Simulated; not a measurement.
# InAs: B on a In site

What does B on a In site do to the electrons of InAs (P6_3mc host)? The defect is relaxed in a supercell and its densities are compared with the perfect crystal's.

Program: an electronic-structure code. Level of theory: DFT PBE, scalar-relativistic, plane waves, PAW. These are calculated values, not measurements.

### Step 1. Starting point

The structure is hexagonal, space group P6_3mc (No. 186). Conventional cell: a = 4.311 Å, b = 4.311 Å, c = 7.089 Å, α = 90.00°, β = 90.00°, γ = 120.00°. Around In (site symmetry 3m) lie 4 As at 2.64 to 2.65 Å. As (site symmetry 3m) is surrounded by 4 In at 2.64 to 2.65 Å.

Coordinates:

```cif
data_structure
_symmetry_space_group_name_H-M 'P6_3mc'
_symmetry_Int_Tables_number 186
_cell_length_a 4.3114
_cell_length_b 4.3114
_cell_length_c 7.0888
_cell_angle_alpha 90.000
_cell_angle_beta 90.000
_cell_angle_gamma 120.000
_cell_volume 114.11
loop_
_atom_site_label
_atom_site_type_symbol
_atom_site_symmetry_multiplicity
_atom_site_Wyckoff_symbol
_atom_site_fract_x
_atom_site_fract_y
_atom_site_fract_z
_atom_site_occupancy
In1 In 2 b 0.66667 0.33333 0.00059 1
As1 As 2 b 0.66667 0.33333 0.37491 1
```

The runs take a perfect supercell of 48 atoms; the defect goes to fractional position (0.417, 0.084, 0.000).

### Step 2. The perfect supercell

input.yaml reads:

```yaml
crystal:
  lattice:
    - [-6.4671, 3.733782, 7.088786]
    - [6.4671, -3.733782, 7.088786]
    - [6.4671, 11.201345, -7.088785]
  atoms:
    - { symbol: In, position: [0.416961, 0.083627, 0.0] }
    - { symbol: In, position: [0.916961, 0.583627, 0.0] }
    - { symbol: In, position: [0.750294, 0.91696, 0.166667] }
    - { symbol: In, position: [0.250294, 0.41696, 0.166667] }
    - { symbol: In, position: [0.083628, 0.750294, 0.333333] }
    - { symbol: In, position: [0.583628, 0.250294, 0.333333] }
    - { symbol: In, position: [0.416961, 0.583627, 0.5] }
    - { symbol: In, position: [0.916961, 0.083627, 0.5] }
    - { symbol: In, position: [0.750294, 0.41696, 0.666667] }
    - { symbol: In, position: [0.250294, 0.91696, 0.666667] }
    - { symbol: In, position: [0.083628, 0.250294, 0.833333] }
    - { symbol: In, position: [0.583628, 0.750294, 0.833333] }
    - { symbol: In, position: [0.833627, 0.166961, 0.0] }
    - { symbol: In, position: [0.333627, 0.666961, 0.0] }
    - { symbol: In, position: [0.16696, 0.000294, 0.166667] }
    - { symbol: In, position: [0.66696, 0.500294, 0.166667] }
    - { symbol: In, position: [0.500294, 0.833628, 0.333333] }
    - { symbol: In, position: [0.000294, 0.333628, 0.333333] }
    - { symbol: In, position: [0.833627, 0.666961, 0.5] }
    - { symbol: In, position: [0.333627, 0.166961, 0.5] }
    - { symbol: In, position: [0.16696, 0.500294, 0.666667] }
    - { symbol: In, position: [0.66696, 0.000294, 0.666667] }
    - { symbol: In, position: [0.500294, 0.333628, 0.833333] }
    - { symbol: In, position: [0.000294, 0.833628, 0.833333] }
    - { symbol: As, position: [0.604123, 0.270789, 0.0] }
    - { symbol: As, position: [0.104123, 0.770789, 0.0] }
    - { symbol: As, position: [0.937456, 0.104122, 0.166667] }
    - { symbol: As, position: [0.437456, 0.604122, 0.166667] }
    - { symbol: As, position: [0.27079, 0.937456, 0.333333] }
    - { symbol: As, position: [0.77079, 0.437456, 0.333333] }
    - { symbol: As, position: [0.604123, 0.770789, 0.5] }
    - { symbol: As, position: [0.104123, 0.270789, 0.5] }
    - { symbol: As, position: [0.937456, 0.604122, 0.666667] }
    - { symbol: As, position: [0.437456, 0.104122, 0.666667] }
    - { symbol: As, position: [0.27079, 0.437456, 0.833333] }
    - { symbol: As, position: [0.77079, 0.937456, 0.833333] }
    - { symbol: As, position: [0.020789, 0.354123, 0.0] }
    - { symbol: As, position: [0.520789, 0.854123, 0.0] }
    - { symbol: As, position: [0.354122, 0.187456, 0.166667] }
    - { symbol: As, position: [0.854122, 0.687456, 0.166667] }
    - { symbol: As, position: [0.687456, 0.02079, 0.333333] }
    - { symbol: As, position: [0.187456, 0.52079, 0.333333] }
    - { symbol: As, position: [0.020789, 0.854123, 0.5] }
    - { symbol: As, position: [0.520789, 0.354123, 0.5] }
    - { symbol: As, position: [0.354122, 0.687456, 0.666667] }
    - { symbol: As, position: [0.854122, 0.187456, 0.666667] }
    - { symbol: As, position: [0.687456, 0.52079, 0.833333] }
    - { symbol: As, position: [0.187456, 0.02079, 0.833333] }
basis:
  ecutwfc: 420
  fft_grid_basis: typed
kpoints:
  mp_grid: { grid: [1, 1, 1] }
hamiltonian:
  xc: pbe
  pseudopotentials: { kind: paw }
scf:
  occupations: { method: gaussian, width: 0.05 }
output:
  forces: true
  stress: false
  eigenvalues: true
  bader: false
  write_density: true
  volumetric_format: npy
```

Run with:

```sh
$ dft run input.yaml --threads 8 --pin off --max-ram 16384MiB --backend cpu --events-out ev --progress --plain --runs-dir out
```

What it wrote (excerpt; [...] marks lines left out):

```text
Warning: the atoms were moved onto the symmetric positions of the space group found under crystal.symmetry.tolerance 1.0e-5 (fractional; no operation is sought that the atoms, as they stand in a round, miss by more than twice it, and no atom is moved by as much as it), and the run uses [...]
Warning: RAYON_NUM_THREADS=8 ignored (pool sized by the plan → 8); use --threads N
[...]
Pseudopotentials: kind: paw
Pseudopotential: In, paw, valence charge 13, recommended cutoff 420 eV (normal), In.paw
Pseudopotential: As, paw, valence charge 15, recommended cutoff 420 eV (normal), As.paw
Functional definition: PBE
[...]
Crystal: 48 atoms, lattice volume = 1369.369 Å³
Basis set: ecut = 420 eV, 26801 PW (Γ), exchange–correlation on 144×144×200 points (8 copies of the dense FFT grid, shifted against one another)
[...]
SCF iter   8: F=-250905.780489 eV  HF=-250905.780489 eV  |F-HF|=3.43e-8  |Δ(HF+E_count)|=   1.32e-7  Δρ=1.47e-6  dr2=2.29e-8  ethr=1.49e-11  ⟨swp⟩=10.0  Hψ=1980  notcnv=0
[...]
SCF converged after 8 iterations
Free energy (F): -250905.780489 eV
[...]
E sigma→0 (E₀):  -250905.751317 eV
Entropy (-TS):   -0.058342 eV (-1.215 meV/atom)
Fermi energy:    7.453406 eV
[...]
--- Forces (eV/Å), atoms counted from 1 ---
  atom   1  In    -0.07460753     0.04307468     0.08275523
  atom   2  In    -0.07460753     0.04307468     0.08275523
  atom   3  In    -0.07460753     0.04307468     0.08275523
  atom   4  In    -0.07460753     0.04307468     0.08275523
  atom   5  In    -0.07460753     0.04307468     0.08275523
  atom   6  In    -0.07460753     0.04307468     0.08275523
  atom   7  In    -0.07460753     0.04307468     0.08275523
  atom   8  In    -0.07460753     0.04307468     0.08275523
[...]
--- Band table (eV) ---
[...]
```

Run time: 14 s. Hardware: 8 threads of Arm Neoverse N1, shared host; peak memory 1.8 GiB.

[end of part 1 of 3]
